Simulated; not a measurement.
# The first electron to leave Mo⁸⁺

Mo⁸⁺ stands in [Ar] 3d10 4s2 4p(1/2: 2, 3/2: 2). From which sub-shell is an electron easiest to take? Each removal is a run of its own. The parent's configuration is the lowest that an earlier search found at this level.

The numbers are computed with a radial shooting solver on a logarithmic mesh, Libxc functionals (Dirac Kohn-Sham, PBE, spin-unpolarised, spherical densities, finite nucleus), except any that are marked as measured or tabulated.

4 further runs of the same task are left out: 4 set aside as unsound or not needed.

## (1) Starting point

```
element            : molybdenum (Z = 42)
charge             : +8
electrons          : 34
configuration      : [Ar] 3d10 4s2 4p(1/2: 2, 3/2: 2)
nuclear rms radius : 4.4091 fm
```

A shell typed twice in an input gives the lower j, then the higher j.

## (2) The parent, Mo⁸⁺

From an earlier run at this level the parent has E = -4031.469949 hartree and these outer levels (eV):

```
level  occupation  energy (eV)
3s1/2           2      -608.75
3p1/2           2      -523.57
3p3/2           4      -505.91
3d3/2           4      -355.54
3d5/2           6      -352.17
4s1/2           2      -184.35
4p1/2           2      -157.82
4p3/2           2      -154.61
```

## (3) Remove 4p3/2: [Ar] 3d10 4s2 4p(1/2: 2, 3/2: 1)

Input:

```text
Z 42
configuration [Ar] 3d10 4s2 4p2 4p1
relativity Dirac
functional pbe,pbe
spin unpolarised
j_filling energy
nucleus finite rms 4.4091 fm
c 137.035999084
```

## (4) Remove 4p1/2: [Ar] 3d10 4s2 4p(1/2: 1, 3/2: 2)

Input: that of step 3 with these lines changed.

```diff
@@ -1,3 +1,3 @@
 Z 42
-configuration [Ar] 3d10 4s2 4p2 4p1
+configuration [Ar] 3d10 4s2 4p1 4p2
 relativity Dirac
```

## (5) Remove 4s1/2: [Ar] 3d10 4s1 4p(1/2: 2, 3/2: 2)

Input: that of step 4 with these lines changed.

```diff
@@ -1,3 +1,3 @@
 Z 42
-configuration [Ar] 3d10 4s2 4p1 4p2
+configuration [Ar] 3d10 4s1 4p2 4p2
 relativity Dirac
```

## (6) Remove 3d5/2: [Ar] 3d(3/2: 4, 5/2: 5) 4s2 4p(1/2: 2, 3/2: 2)

Input: that of step 5 with these lines changed.

```diff
@@ -1,3 +1,3 @@
 Z 42
-configuration [Ar] 3d10 4s1 4p2 4p2
+configuration [Ar] 3d4 3d5 4s2 4p2 4p2
 relativity Dirac
```

Before running it: what results should come out? Wanted: for each run, case; final configuration; Δ-SCF; −ε of the level emptied.

**Answer**, as computed:

```
        case                             final configuration  Δ-SCF (eV)  −ε of the level emptied (eV)
remove 4p3/2                [Ar] 3d10 4s2 4p(1/2: 2, 3/2: 1)      164.56                        154.61
remove 4p1/2                [Ar] 3d10 4s2 4p(1/2: 1, 3/2: 2)      167.95                        157.82
remove 4s1/2                [Ar] 3d10 4s1 4p(1/2: 2, 3/2: 2)      194.98                        184.35
remove 3d5/2  [Ar] 3d(3/2: 4, 5/2: 5) 4s2 4p(1/2: 2, 3/2: 2)      374.87                        352.17
```

In words: Removal from 4p3/2 costs least (164.56 eV), ahead of 4p1/2 (167.95 eV). 4p3/2 is also the highest occupied level of the parent. NIST lists 164.1 eV (measured), between the same two configurations. Spin polarisation and multiplet splitting are left out, so open shells lie too high by an amount that depends on their filling.

**Sources of the measured values.**

NIST reports: ionisation energy of Mo⁸⁺ 164.12 ± 0.09 eV.

Timing: 5 timed runs behind this took 0.13 to 0.14 s of wall time each (median 0.14 s), on one thread (processor not recorded).
